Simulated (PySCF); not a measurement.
**Ways to converge the SCF of CdC⁻**

Do solver options change the result for CdC⁻, or only the number of cycles?

Method: each script names its method and basis; program: PySCF 2.14.0.

4 further runs of the same task are left out: 4 that didn't finish.

### 1 Starting geometry

CdC⁻: 2 atoms, charge -1, spin multiplicity 2.

Bond lengths: Cd1–C2 2.210 Å.

### 2 The run that the others are compared with

The input, input.py:

```python
from pyscf import gto, dft

mol = gto.M(
    atom='Cd 0 0 0; C 0 0 2.21',
    basis='def2-svpd',
    ecp={'Cd': 'def2-svpd'},
    charge=-1,
    spin=1,
    verbose=4,
)
mf = dft.UKS(mol, xc='camb3lyp')
mf.kernel()
mf.dip_moment()
print('orbital energies (hartree):', [e[max(0, n-3):n+3].round(4) for e, n in zip(mf.mo_energy, mol.nelec)])
```

Started as:

```bash
python input.py
```

The log of this run is left out.

Base result: E(SCF) = -205.517857 Eh, 13 cycles, ⟨S²⟩ = 0.754.

The bond length is a typed value, not an optimised one. The dipole of an ion depends on the origin.

### 3 DIIS space 12

Edit 1 changes DIIS space: default → 12.

Edit input.py of step 2 so:

```diff
@@ -11,2 +11,3 @@
 mf = dft.UKS(mol, xc='camb3lyp')
+mf.diis_space = 12
 mf.kernel()
```

Started as:

```bash
python input.py
```

Standard output:

```text
PySCF version 2.14.0

[INPUT] verbose = 4
[INPUT] num. atoms = 2
[INPUT] num. electrons = 27
[INPUT] charge = -1
[INPUT] spin (= nelec alpha-beta = 2S) = 1
[INPUT] symmetry False subgroup None
[INPUT] Mole.unit = angstrom
[INPUT] Symbol           X                Y                Z      unit          X                Y                Z       unit  Magmom
[INPUT]  1 Cd     0.000000000000   0.000000000000   0.000000000000 AA    0.000000000000   0.000000000000   0.000000000000 Bohr   0.0
[INPUT]  2 C      0.000000000000   0.000000000000   2.210000000000 AA    0.000000000000   0.000000000000   4.176294735289 Bohr   0.0

nuclear repulsion = 28.7336042128507
number of shells = 20
number of NR pGTOs = 90
number of NR cGTOs = 54
basis = def2-svpd
ecp = {'Cd': 'def2-svpd'}

******** <class 'pyscf.dft.uks.UKS'> ********
method = UKS
initial guess = minao
damping factor = 0
level_shift factor = 0
DIIS = <class 'pyscf.scf.diis.CDIIS'>
diis_start_cycle = 1
diis_space = 12
diis_damp = 0
SCF conv_tol = 1e-09
SCF conv_tol_grad = None
SCF max_cycles = 50
direct_scf = True
direct_scf_tol = 1e-13
number electrons alpha = 14  beta = 13
XC library pyscf.dft.libxc version 7.0.0
    S. Lehtola, C. Steigemann, M. J.T. Oliveira, and M. A.L. Marques.,  SoftwareX 7, 1–5 (2018)
XC functionals = camb3lyp
    T. Yanai, D. P. Tew, and N. C. Handy.,  Chem. Phys. Lett. 393, 51 (2004)
radial grids:
    Treutler-Ahlrichs [JCP 102, 346 (1995); DOI:10.1063/1.469408] (M4) radial grids

becke partition: Becke, JCP 88, 2547 (1988); DOI:10.1063/1.454033
pruning grids: <function nwchem_prune>
grids dens level: 3
symmetrized grids: False
atomic radii adjust function: <function treutler_atomic_radii_adjust>
small_rho_cutoff = 0
Set gradient conv threshold to 3.16228e-05
tot grids = 36512
init E= -191.260478972288

[... the frontier-level lines of each cycle are left out ...]

cycle= 1 E= -204.313349023491  delta_E= -13.1  |g|= 1.42  |ddm|= 3.55

cycle= 2 E= -174.971358288536  delta_E= 29.3  |g|= 4.69  |ddm|= 29.5
cycle= 3 E= -205.214631669403  delta_E= -30.2  |g|= 0.664  |ddm|= 29.2
cycle= 4 E= -205.49215711487  delta_E= -0.278  |g|= 0.209  |ddm|= 1.37
cycle= 5 E= -205.513881715703  delta_E= -0.0217  |g|= 0.0586  |ddm|= 0.603
cycle= 6 E= -205.51749194899  delta_E= -0.00361  |g|= 0.00892  |ddm|= 0.121
cycle= 7 E= -205.517815676604  delta_E= -0.000324  |g|= 0.0041  |ddm|= 0.0668
cycle= 8 E= -205.517855791162  delta_E= -4.01e-05  |g|= 0.000655  |ddm|= 0.0305
cycle= 9 E= -205.517856553069  delta_E= -7.62e-07  |g|= 0.000328  |ddm|= 0.00406
cycle= 10 E= -205.517856751739  delta_E= -1.99e-07  |g|= 0.000126  |ddm|= 0.00237
cycle= 11 E= -205.517856823026  delta_E= -7.13e-08  |g|= 3.53e-05  |ddm|= 0.00201
cycle= 12 E= -205.517856828544  delta_E= -5.52e-09  |g|= 8.26e-06  |ddm|= 0.000548
cycle= 13 E= -205.517856828915  delta_E= -3.71e-10  |g|= 2.38e-06  |ddm|= 0.00013
Extra cycle  E= -205.517856828933  delta_E= -1.84e-11  |g|= 1.43e-06  |ddm|= 2.19e-05
converged SCF energy = -205.517856828933  <S^2> = 0.75422918  2S+1 = 2.0042247

WARN: System has nonzero charge -1; the dipole moment is origin-dependent.
Location of origin: [0. 0. 0.]

Dipole moment(X, Y, Z, Debye): -0.00000,  0.00000, -1.70164
orbital energies (hartree): [array([-0.1185, -0.0951, -0.0003,  0.1125,  0.1853,  0.201 ]), array([-0.3162, -0.1072,  0.0075,  0.1221,  0.1443,  0.2071])]
```

Wall time 4.8 s (1 thread, shared host).

Outcome: E(SCF) = -205.517857 Eh (no change), 13 cycles, ⟨S²⟩ = 0.754.

### 4 Point-group symmetry on

Edit 2 changes point-group symmetry: off → on.

Edit input.py of step 2 so:

```diff
@@ -8,2 +8,3 @@
     spin=1,
+    symmetry=True,
     verbose=4,
```

Started as:

```bash
python input.py
```

Standard output:

```text
[lines on the frontier levels of each cycle are left out]
PySCF version 2.14.0

[INPUT] verbose = 4
[INPUT] num. atoms = 2
[INPUT] num. electrons = 27
[INPUT] charge = -1
[INPUT] spin (= nelec alpha-beta = 2S) = 1
[INPUT] symmetry True subgroup None
[INPUT] Mole.unit = angstrom
[INPUT] Symbol           X                Y                Z      unit          X                Y                Z       unit  Magmom
[INPUT]  1 Cd     0.000000000000   0.000000000000   0.000000000000 AA    0.000000000000   0.000000000000   0.000000000000 Bohr   0.0
[INPUT]  2 C      0.000000000000   0.000000000000   2.210000000000 AA    0.000000000000   0.000000000000   4.176294735289 Bohr   0.0

nuclear repulsion = 28.7336042128507
point group symmetry = Coov
symmetry origin: [0.         0.         0.46403275]
symmetry axis x: [1. 0. 0.]
symmetry axis y: [0. 1. 0.]
symmetry axis z: [0. 0. 1.]
num. orbitals of irrep A1 = 20
num. orbitals of irrep E1x = 11
num. orbitals of irrep E1y = 11
num. orbitals of irrep E2x = 5
num. orbitals of irrep E2y = 5
num. orbitals of irrep E3x = 1
num. orbitals of irrep E3y = 1
number of shells = 20
number of NR pGTOs = 90
number of NR cGTOs = 54
basis = def2-svpd
ecp = {'Cd': 'def2-svpd'}

******** <class 'pyscf.dft.uks_symm.SymAdaptedUKS'> ********
method = SymAdaptedUKS
initial guess = minao
damping factor = 0
level_shift factor = 0
DIIS = <class 'pyscf.scf.diis.CDIIS'>
diis_start_cycle = 1
diis_space = 8
diis_damp = 0
SCF conv_tol = 1e-09
SCF conv_tol_grad = None
SCF max_cycles = 50
direct_scf = True
direct_scf_tol = 1e-13
number electrons alpha = 14  beta = 13
XC library pyscf.dft.libxc version 7.0.0
    S. Lehtola, C. Steigemann, M. J.T. Oliveira, and M. A.L. Marques.,  SoftwareX 7, 1–5 (2018)
XC functionals = camb3lyp
    T. Yanai, D. P. Tew, and N. C. Handy.,  Chem. Phys. Lett. 393, 51 (2004)
radial grids:
    Treutler-Ahlrichs [JCP 102, 346 (1995); DOI:10.1063/1.469408] (M4) radial grids

becke partition: Becke, JCP 88, 2547 (1988); DOI:10.1063/1.454033
pruning grids: <function nwchem_prune>
grids dens level: 3
symmetrized grids: True
atomic radii adjust function: <function treutler_atomic_radii_adjust>
small_rho_cutoff = 0
Freeze 0 electrons in irreps []
    27 free electrons in irreps A1 E1x E1y E2x E2y E3x E3y
Set gradient conv threshold to 3.16228e-05
tot grids = 36512
init E= -191.260478972288

cycle= 1 E= -204.313349028701  delta_E= -13.1  |g|= 1.42  |ddm|= 3.55

cycle= 2 E= -175.113540306313  delta_E= 29.2  |g|=  4.7  |ddm|= 29.4

cycle= 3 E= -205.233431769751  delta_E= -30.1  |g|= 0.684  |ddm|= 29.2
cycle= 4 E= -205.513761666031  delta_E= -0.28  |g|= 0.269  |ddm|= 1.11
cycle= 5 E= -205.531129351328  delta_E= -0.0174  |g|= 0.192  |ddm|= 0.929
cycle= 6 E= -205.560290421746  delta_E= -0.0292  |g|= 0.0295  |ddm|= 0.334
cycle= 7 E= -205.560807061366  delta_E= -0.000517  |g|= 0.0114  |ddm|= 0.0566
cycle= 8 E= -205.561083817607  delta_E= -0.000277  |g|= 0.00455  |ddm|= 0.0654
cycle= 9 E= -205.561175699909  delta_E= -9.19e-05  |g|= 0.00143  |ddm|= 0.0535
cycle= 10 E= -205.561180637169  delta_E= -4.94e-06  |g|= 0.00049  |ddm|= 0.00694
cycle= 11 E= -205.561181502287  delta_E= -8.65e-07  |g|= 0.000138  |ddm|= 0.00328
cycle= 12 E= -205.561181602666  delta_E= -1e-07  |g|= 5.85e-05  |ddm|= 0.00159
cycle= 13 E= -205.561181618358  delta_E= -1.57e-08  |g|= 2.36e-05  |ddm|= 0.000798
cycle= 14 E= -205.561181621103  delta_E= -2.74e-09  |g|= 1.1e-05  |ddm|= 0.000323
cycle= 15 E= -205.561181621285  delta_E= -1.82e-10  |g|= 3.03e-06  |ddm|= 4.6e-05
Extra cycle  E= -205.561181621303  delta_E= -1.75e-11  |g|= 2.31e-06  |ddm|= 1.54e-05
converged SCF energy = -205.561181621303  <S^2> = 1.7726572  2S+1 = 2.844403

WARN: System has nonzero charge -1; the dipole moment is origin-dependent.
Location of origin: [0. 0. 0.]

Dipole moment(X, Y, Z, Debye):  0.00000,  0.00000, -4.24953
orbital energies (hartree): [array([-0.0784, -0.0564, -0.0564,  0.1536,  0.1888,  0.1888]), array([-0.2948, -0.107 , -0.0072,  0.1538,  0.1538,  0.238 ])]
```

Wall time 5.4 s (1 thread, shared host).

Result: E(SCF) = -205.561182 Eh (-1.1789 eV from the base), 15 cycles, ⟨S²⟩ = 1.773.

⟨S²⟩ = 1.77 against 0.75 for a pure state: the determinant is spin-contaminated.

### 5 Smearing width 0.01 hartree

Edit 3 changes smearing width: none → 0.01 hartree.

Edit input.py of step 2 so:

```diff
@@ -1,2 +1,2 @@
-from pyscf import gto, dft
+from pyscf import gto, dft, scf
 
@@ -11,2 +11,3 @@
 mf = dft.UKS(mol, xc='camb3lyp')
+mf = scf.addons.smearing_(mf, sigma=0.01, method='fermi')
 mf.kernel()
```

Started as:

```bash
python input.py
```

Standard output:

```text
PySCF version 2.14.0

[INPUT] verbose = 4
[INPUT] num. atoms = 2
[INPUT] num. electrons = 27
[INPUT] charge = -1
[INPUT] spin (= nelec alpha-beta = 2S) = 1
[INPUT] symmetry False subgroup None
[INPUT] Mole.unit = angstrom
[INPUT] Symbol           X                Y                Z      unit          X                Y                Z       unit  Magmom
[INPUT]  1 Cd     0.000000000000   0.000000000000   0.000000000000 AA    0.000000000000   0.000000000000   0.000000000000 Bohr   0.0
[INPUT]  2 C      0.000000000000   0.000000000000   2.210000000000 AA    0.000000000000   0.000000000000   4.176294735289 Bohr   0.0

nuclear repulsion = 28.7336042128507
number of shells = 20
number of NR pGTOs = 90
number of NR cGTOs = 54
basis = def2-svpd
ecp = {'Cd': 'def2-svpd'}

******** <class 'pyscf.scf.smearing.SmearingUKS'> ********
method = SmearingUKS
initial guess = minao
damping factor = 0
level_shift factor = 0
DIIS = <class 'pyscf.scf.diis.CDIIS'>
diis_start_cycle = 1
diis_space = 8
diis_damp = 0
SCF conv_tol = 1e-09
SCF conv_tol_grad = None
SCF max_cycles = 50
direct_scf = True
direct_scf_tol = 1e-13
number electrons alpha = 14  beta = 13
XC library pyscf.dft.libxc version 7.0.0
    S. Lehtola, C. Steigemann, M. J.T. Oliveira, and M. A.L. Marques.,  SoftwareX 7, 1–5 (2018)
XC functionals = camb3lyp
    T. Yanai, D. P. Tew, and N. C. Handy.,  Chem. Phys. Lett. 393, 51 (2004)
radial grids:
    Treutler-Ahlrichs [JCP 102, 346 (1995); DOI:10.1063/1.469408] (M4) radial grids

becke partition: Becke, JCP 88, 2547 (1988); DOI:10.1063/1.454033
pruning grids: <function nwchem_prune>
grids dens level: 3
symmetrized grids: False
atomic radii adjust function: <function treutler_atomic_radii_adjust>
small_rho_cutoff = 0
Set gradient conv threshold to 3.16228e-05
tot grids = 36512
init E= -191.260478972288
    sigma = 0.01  Optimized mu = -0.532711351841  entropy = 4.1398085148
    Total E(T) = -204.063309663811  Free energy = -204.104707748959  E0 = -204.084008706385
cycle= 1 E= -204.063309663811  delta_E= -12.8  |g|= 2.88  |ddm|= 3.43
    sigma = 0.01  Optimized mu = 0.295130172014  entropy = 2.06596970462
    Total E(T) = -173.852338964999  Free energy = -173.872998662045  E0 = -173.862668813522
cycle= 2 E= -173.852338964999  delta_E= 30.2  |g|= 12.4  |ddm|= 27.1
    sigma = 0.01  Optimized mu = -0.0098035501897  entropy = 3.57025323578
    Total E(T) = -205.211382848762  Free energy = -205.24708538112  E0 = -205.229234114941
cycle= 3 E= -205.211382848762  delta_E= -31.4  |g|= 0.965  |ddm|= 26.8
    sigma = 0.01  Optimized mu = 0.063994467982  entropy = 2.32554536139
    Total E(T) = -205.408091812704  Free energy = -205.431347266318  E0 = -205.419719539511
cycle= 4 E= -205.408091812704  delta_E= -0.197  |g|= 0.37  |ddm|= 1.31
    sigma = 0.01  Optimized mu = 0.0159611623183  entropy = 2.5331737295
    Total E(T) = -205.419434740314  Free energy = -205.444766477609  E0 = -205.432100608962
cycle= 5 E= -205.419434740314  delta_E= -0.0113  |g|= 0.203  |ddm|= 0.444
    sigma = 0.01  Optimized mu = 0.0617040162961  entropy = 2.27664561135
    Total E(T) = -205.431037159597  Free energy = -205.45380361571  E0 = -205.442420387653
cycle= 6 E= -205.431037159597  delta_E= -0.0116  |g|= 0.084  |ddm|= 0.301
    sigma = 0.01  Optimized mu = 0.0534098449837  entropy = 2.2941960301
    Total E(T) = -205.431973818608  Free energy = -205.454915778909  E0 = -205.443444798758
cycle= 7 E= -205.431973818608  delta_E= -0.000937  |g|= 0.00547  |ddm|= 0.0727
    sigma = 0.01  Optimized mu = 0.053134537674  entropy = 2.29669952312
    Total E(T) = -205.431958806958  Free energy = -205.454925802189  E0 = -205.443442304574
cycle= 8 E= -205.431958806958  delta_E= 1.5e-05  |g|= 0.00216  |ddm|= 0.0116
    sigma = 0.01  Optimized mu = 0.0530526657573  entropy = 2.29803053923
    Total E(T) = -205.431946581704  Free energy = -205.454926887097  E0 = -205.443436734401
cycle= 9 E= -205.431946581704  delta_E= 1.22e-05  |g|= 0.000179  |ddm|= 0.0048
    sigma = 0.01  Optimized mu = 0.0530395248456  entropy = 2.29802759563
    Total E(T) = -205.431946647346  Free energy = -205.454926923302  E0 = -205.443436785324
cycle= 10 E= -205.431946647346  delta_E= -6.56e-08  |g|= 4.81e-05  |ddm|= 0.00135
    sigma = 0.01  Optimized mu = 0.0530425747957  entropy = 2.29796771399
    Total E(T) = -205.431947247976  Free energy = -205.454926925116  E0 = -205.443437086546
cycle= 11 E= -205.431947247976  delta_E= -6.01e-07  |g|= 9.45e-06  |ddm|= 0.000324
    sigma = 0.01  Optimized mu = 0.0530425504152  entropy = 2.29795790686
    Total E(T) = -205.431947346118  Free energy = -205.454926925186  E0 = -205.443437135652
cycle= 12 E= -205.431947346118  delta_E= -9.81e-08  |g|= 1.27e-06  |ddm|= 5.54e-05
    sigma = 0.01  Optimized mu = 0.0530427941843  entropy = 2.29795741797
    Total E(T) = -205.431947351008  Free energy = -205.454926925187  E0 = -205.443437138097
cycle= 13 E= -205.431947351008  delta_E= -4.89e-09  |g|= 2.5e-07  |ddm|= 6.27e-06
    sigma = 0.01  Optimized mu = 0.0530427984743  entropy = 2.29795761337
    Total E(T) = -205.431947349054  Free energy = -205.454926925188  E0 = -205.443437137121
cycle= 14 E= -205.431947349054  delta_E= 1.95e-09  |g|= 1.27e-07  |ddm|= 1.53e-06
    sigma = 0.01  Optimized mu = 0.0530428005999  entropy = 2.29795760831
    Total E(T) = -205.431947349106  Free energy = -205.454926925189  E0 = -205.443437137147
cycle= 15 E= -205.431947349106  delta_E= -5.14e-11  |g|= 3.7e-07  |ddm|= 1.8e-06
    sigma = 0.01  Optimized mu = 0.0530428010601  entropy = 2.29795761277
    Total E(T) = -205.431947349091  Free energy = -205.454926925219  E0 = -205.443437137155
Extra cycle  E= -205.431947349091  delta_E= 1.42e-11  |g|= 1.67e-06  |ddm|= 9.6e-06
converged SCF energy = -205.431947349091  <S^2> = 1.1297629e-12  2S+1 = 1

WARN: System has nonzero charge -1; the dipole moment is origin-dependent.
Location of origin: [0. 0. 0.]

Dipole moment(X, Y, Z, Debye):  0.00000,  0.00000, -1.26808
orbital energies (hartree): [array([-0.1254, -0.0047,  0.0639,  0.0639,  0.1945,  0.1945]), array([-0.3361, -0.1254, -0.0047,  0.0639,  0.0639,  0.1945])]
```

Run time: 5.9 s. Hardware: 1 thread, shared host.

This run: E(SCF) = -205.431947 Eh, 15 cycles, ⟨S²⟩ = 0.000.

Smearing with one chemical potential does not keep the typed spin. The energy is that at the smeared occupations, without the entropy term. Smearing with one chemical potential need not keep the typed spin, and ⟨S²⟩ has no meaning at fractional occupations. Both spins end with the same levels: the smearing has lost the typed open shell.

### 6 Comparison

```tsv
run	E(SCF) (hartree)	from base (eV)	cycles	gap, α spin (eV)
base	-205.517857	0	13	3.07
DIIS space 12	-205.517857	0.0000	13	3.07
point-group symmetry on	-205.561182	-1.1789	15	5.71
smearing width 0.01 hartree	-205.431947	not comparable	15	n/a
```

Wall time on 1 thread, shared host, start-up included: base 4.8 s; DIIS space 12 4.8 s; point-group symmetry on 5.4 s; smearing width 0.01 hartree 5.9 s.

Distance from each run's final energy (log10 hartree) by cycle:

```tsv
run	cycle 1	cycle 2	cycle 3	cycle 5	cycle 8	cycle 12
base	0.1	1.5	-0.5	-2.4	-6.0	-9.4
DIIS space 12	0.1	1.5	-0.5	-2.4	-6.0	-9.4
point-group symmetry on	0.1	1.5	-0.5	-1.5	-4.0	-7.7
smearing width 0.01 hartree	0.1	1.5	-0.7	-1.9	-4.9	-8.5
```

**Reading.** The SCF energy stays the same, to the digits that matter, with DIIS space 12. With point-group symmetry on the SCF ends in another solution, 1.18 eV lower: the path to self-consistency decides the state here.
